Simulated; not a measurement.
Write the native input for the program that does the following.

```yaml
Task: single point
Functional: PBEsol
Potentials_or_basis: built-in PAW
Cutoff: "420 eV (not typed: the program's choice for these potentials)"
k_mesh: 5 × 5 × 5
Occupations: fermi-dirac, width 0.05 eV
Spin: collinear spin, ferromagnetic start
Starting_moments: "[8.0, 8.0, 8.0, 8.0, 0.0, 0.0, 0.0, 0.0, 0.0, 0.0, 0.0, 0.0] μB"
Fixed_moment: 32 μB
```

The system is MnO2.

```
CELL_PARAMETERS angstrom
0.00000 4.01999 4.01999
4.01999 0.00000 4.01999
4.01999 4.01999 0.00000
ATOMIC_POSITIONS crystal
Mn 0.12500 0.12500 0.12500
Mn 0.12500 0.12500 0.62500
Mn 0.62500 0.12500 0.12500
Mn 0.12500 0.62500 0.12500
O 0.36095 0.36095 0.36095
O 0.36095 0.36095 0.91714
O 0.91714 0.36095 0.36095
O 0.36095 0.91714 0.36095
O 0.88905 0.88905 0.33286
O 0.88905 0.88905 0.88905
O 0.88905 0.33286 0.88905
O 0.33286 0.88905 0.88905
```

The cell is a database's computed one.

One way to write it, as run:

input.yaml

```yaml
crystal:
  lattice:
    - [0.0, 4.0199925062, 4.0199925062]
    - [4.0199925062, 0.0, 4.0199925062]
    - [4.0199925062, 4.0199925062, 0.0]
  atoms:
    - { symbol: Mn, position: [0.125, 0.125, 0.125], spin: 8.0 }
    - { symbol: Mn, position: [0.125, 0.125, 0.625], spin: 8.0 }
    - { symbol: Mn, position: [0.625, 0.125, 0.125], spin: 8.0 }
    - { symbol: Mn, position: [0.125, 0.625, 0.125], spin: 8.0 }
    - { symbol: O, position: [0.3609537633, 0.3609537633, 0.3609537633] }
    - { symbol: O, position: [0.3609537633, 0.3609537633, 0.91713871] }
    - { symbol: O, position: [0.91713871, 0.3609537633, 0.3609537633] }
    - { symbol: O, position: [0.3609537633, 0.91713871, 0.3609537633] }
    - { symbol: O, position: [0.8890462367, 0.8890462367, 0.33286129] }
    - { symbol: O, position: [0.8890462367, 0.8890462367, 0.8890462367] }
    - { symbol: O, position: [0.8890462367, 0.33286129, 0.8890462367] }
    - { symbol: O, position: [0.33286129, 0.8890462367, 0.8890462367] }
hamiltonian:
  xc: pbesol
  pseudopotentials: { kind: paw }
magnetization:
  spin_polarized: true
  initial_magnetization: 32.0
  spin_locking: { lock_magnetization: hard }
kpoints:
  mp_grid: { grid: [5, 5, 5] }
scf:
  occupations: { method: fermi_dirac, width: 0.05 }
  lower_state_search: "off"
output:
  forces: true
  stress: true
  eigenvalues: true
  write_density: true
  write_potential: true
  elf: true
  volumetric_format: npy
```

Potentials or basis: built-in PAW.

Command:

```sh
$ dft run input.yaml --threads 4 --pin off --max-ram 11264MiB --backend cpu --events-out ev --progress --plain --runs-dir out
```

It gave:

```yaml
Pressure: 93.9 GPa
Largest_force: 4.248 eV/Å
Net_moment: 32.00 μB per cell
Absolute_moment: 32.00 μB per cell
Site_moments: Mn +3.83; O +1.33 μB
```

Caveat: the pressure on the cell as given is tens of GPa; the pressure holds a Pulay correction of +0.8 GPa for the finite cutoff; the total moment is fixed, so each spin has its own Fermi level; only a ferromagnetic start was run, and an antiferromagnetic order may lie lower in energy; the PAW data sets come from PBE, with cores solved anew for the run's functional, which leaves a small shift of forces and pressure; forces of over 1 eV/Å show positions far from the minimum, so gaps and moduli don't describe the material at rest; the thresholds are loose for stress.

It took 7 s on 4 threads of Arm Neoverse V2 (shared host), peak memory 0.53 GiB.
